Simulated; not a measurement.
# TiTl2Sb3: a trial structure relaxed

Aim: relax a trial structure of TiTl2Sb3 and see where it ends.

Computed with an electronic-structure code (DFT PBE, scalar-relativistic, plane waves, PAW, unless a step's input says otherwise).

## Step 1: The structure to begin with

It takes space group P6/mmm (No. 191, hexagonal). The conventional cell has a = 6.651 Å, b = 6.651 Å, c = 4.314 Å, α = 90.00°, β = 90.00°, γ = 120.00°. Ti (site symmetry 6/mmm) is surrounded by 6 Tl at 3.84 Å and 12 Sb at 3.96 Å and 2 Ti at 4.31 Å. Tl (site symmetry -6m2) is surrounded by 6 Sb at 2.89 Å. Sb (site symmetry mmm) is surrounded by 4 Tl at 2.89 Å.

Structure file:

```xyz
6
Lattice="6.6506 0.0000 0.0000 -3.3253 5.7596 0.0000 0.0000 0.0000 4.3137" Properties=species:S:1:pos:R:3 pbc="T T T"
Ti    0.0000    0.0000    0.0000
Tl    3.3253    1.9199    0.0000
Tl    0.0000    3.8397    0.0000
Sb    3.3253    0.0000    2.1568
Sb   -1.6626    2.8798    2.1568
Sb    1.6626    2.8798    2.1568
```

Recipe of the guess: species swapped into a database cell of LaSi2Rh3 (P6/mmm, No. 191), with Ti on the La sites, Tl on the Si sites and Sb on the Rh sites. The dimensions are guesses.

## Step 2: A first look at the guess

input.yaml

```yaml
crystal:
  lattice:
    - [6.65057462, 0.0, 0.0]
    - [-3.32528731, 5.75956657, 0.0]
    - [0.0, 0.0, 4.31368289]
  atoms:
    - { symbol: Ti, position: [0.0, 0.0, 0.0] }
    - { symbol: Tl, position: [0.66666667, 0.33333333, 0.0] }
    - { symbol: Tl, position: [0.33333333, 0.66666667, 0.0] }
    - { symbol: Sb, position: [0.5, 0.0, 0.5] }
    - { symbol: Sb, position: [0.0, 0.5, 0.5] }
    - { symbol: Sb, position: [0.5, 0.5, 0.5] }
basis:
  ecutwfc: 420
kpoints:
  mp_grid: { grid: [3, 3, 4] }
hamiltonian:
  xc: pbe
scf:
  occupations: { method: gaussian, width: 0.1 }
  lower_state_search: "off"
output:
  forces: true
  stress: true
  eigenvalues: true
```

Run with:

```console
$ dft run input.yaml --threads 1 --pin off --max-ram 2048MiB --backend cpu --events-out ev --progress --plain --runs-dir out
```

The program printed (excerpt; [...] marks lines left out):

```text
[...]
SCF converged after 9 iterations
Free energy (F): -44835.044224 eV
[...]
E sigma→0 (E₀):  -44835.017622 eV
Entropy (-TS):   -0.053204 eV (-8.867 meV/atom)
Fermi energy:    10.836860 eV
[...]
--- Forces (eV/Å), atoms counted from 1 ---
  atom   1  Ti     0.00000000     0.00000000     0.00000000
  atom   2  Tl     0.00000000     0.00000000     0.00000000
  atom   3  Tl     0.00000000    -0.00000000     0.00000000
  atom   4  Sb    -0.00000000     0.00000000     0.00000000
  atom   5  Sb    -0.00000000    -0.00000000     0.00000000
  atom   6  Sb     0.00000000     0.00000000     0.00000000
[...]
--- Stress (GPa, compression-positive) ---
        7.029439       0.000000       0.000000
        0.000000       7.029439       0.000000
        0.000000       0.000000      14.950944
  P = ⅓ Tr σ = 9.6699 GPa (96.699 kbar)
--- Band table (eV; the first three rows and the last of 9) ---
[...]
```

Wall time 2.6 s (1 thread of Intel Xeon 6975P-C (Granite Rapids), shared host); peak memory 0.5 GiB.

Read-out: pressure 9.7 GPa, largest force 0.00 eV/Å, gap on this mesh none (metal). A cheap, loose relaxation comes first.

(Continued in part 2 of 3.)
